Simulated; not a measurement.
# LaSiPt: relaxation and properties

The task, for LaSiPt: relax cell and atoms and compute bands, density of states and charges.

Computed with an electronic-structure code (DFT LDA, scalar-relativistic, plane waves, PAW, unless a step's input says otherwise).

**What was measured.**

From “Enhancement of density of states and suppression of superconductivity in site-disordered topological metal LaPtSi”, 2023, arxiv:2305.12721, for a powder of LaSiPt: lattice constant a 4.2494 ± 0.0004 Å; lattice constant c 14.5338 ± 0.0004 Å.

The runs below are set against these values where they give the same quantity.

### Step 1. The starting structure

The structure is tetragonal, space group I4_1md (No. 109). The conventional cell has a = 4.270 Å, b = 4.270 Å, c = 14.611 Å, α = 90.00°, β = 90.00°, γ = 90.00°. Around La (site symmetry 2mm) lie 6 Pt at 3.19 to 3.28 Å and 6 Si at 3.24 to 3.27 Å. Si (site symmetry 2mm) has 3 Pt at 2.45 Å and 6 La at 3.24 to 3.27 Å in its first shell of neighbours. Pt (site symmetry 2mm) has 3 Si at 2.45 Å in its first shell of neighbours.

As a file:

```
CELL_PARAMETERS angstrom
-2.13486 2.13486 7.30564
2.13486 -2.13486 7.30564
2.13486 2.13486 -7.30564
ATOMIC_POSITIONS crystal
La 0.32996 0.32996 0.00000
La 0.07996 0.57996 0.50000
Si 0.74963 0.74963 0.00000
Si 0.49963 0.99963 0.50000
Pt 0.91741 0.91741 0.00000
Pt 0.66741 0.16741 0.50000
```

The structure comes from the Materials Project (structure only).

### Step 2. Probe: one point at the start

input.yaml

```yaml
crystal:
  lattice:
    - [-2.13486249, 2.13486249, 7.30563825]
    - [2.13486249, -2.13486249, 7.30563825]
    - [2.13486249, 2.13486249, -7.30563825]
  atoms:
    - { symbol: La, position: [0.32996413, 0.32996413, 0.0] }
    - { symbol: La, position: [0.07996413, 0.57996413, 0.5] }
    - { symbol: Si, position: [0.74962576, 0.74962576, 0.0] }
    - { symbol: Si, position: [0.49962576, 0.99962576, 0.5] }
    - { symbol: Pt, position: [0.91740911, 0.91740911, 0.0] }
    - { symbol: Pt, position: [0.66740911, 0.16740911, 0.5] }
basis:
  ecutwfc: 420
kpoints:
  mp_grid: { grid: [6, 6, 6] }
hamiltonian:
  xc: lda
scf:
  occupations: { method: gaussian, width: 0.1 }
output:
  forces: true
  stress: true
  eigenvalues: true
```

Started as:

```sh
$ dft run input.yaml --threads 4 --pin off --max-ram 10240MiB --backend cpu --events-out ev --progress --plain --runs-dir out
```

What it wrote (excerpt; [...] marks lines left out):

```text
Warning: RAYON_NUM_THREADS=4 ignored (pool sized by the plan → 4); use --threads N
[...]
Pseudopotentials: kind: paw
Pseudopotential: La, paw, valence charge 11, recommended cutoff 420 eV (normal), La.paw
Pseudopotential: Si, paw, valence charge 4, recommended cutoff 420 eV (normal), Si.paw
Pseudopotential: Pt, paw, valence charge 18, recommended cutoff 420 eV (normal), Pt.paw
Functional definition: SPW92
[...]
Crystal: 6 atoms, lattice volume = 133.186 Å³
Basis set: ecut = 420 eV, 2585 PW (Γ), FFT grids on a1+a3, a2+a3, a3
Bands: 40, of which v1, the nominal top of the filled ones, is band 33 counted from 1 (32 counted from 0)
Symmetry: 8 space group operations
[...]
SCF converged after 7 iterations
Free energy (F): -37866.375461 eV
[...]
E sigma→0 (E₀):  -37866.366374 eV
Entropy (-TS):   -0.018173 eV (-3.029 meV/atom)
Fermi energy:    13.140720 eV
[...]
--- Forces (eV/Å), atoms counted from 1 ---
  atom   1  La    -0.00000000    -0.00000000    -0.05472123
  atom   2  La    -0.00000000    -0.00000000    -0.05472123
  atom   3  Si    -0.00000000    -0.00000000     0.02842148
  atom   4  Si     0.00000000     0.00000000     0.02842148
  atom   5  Pt     0.00000000    -0.00000000     0.02631710
  atom   6  Pt     0.00000000     0.00000000     0.02631710
[...]
--- Stress (GPa, compression-positive) ---
       -5.288201      -0.000000       0.000000
       -0.000000      -5.288201      -0.000000
        0.000000       0.000000      -5.912829
  P = ⅓ Tr σ = -5.4964 GPa (-54.964 kbar)
--- Band table (eV; the first three rows and the last of 30) ---
[...]
```

Run time: 3.6 s. Hardware: 4 threads of Intel Xeon Platinum 8375C at 2.90GHz (Ice Lake), shared host; peak memory 0.53 GiB.

Read-out: pressure -5.5 GPa, largest force 0.05 eV/Å, gap on this mesh none (metal). By this gap the next run takes a mesh of 12×12×12.

(Part 1 of 3 ends here.)
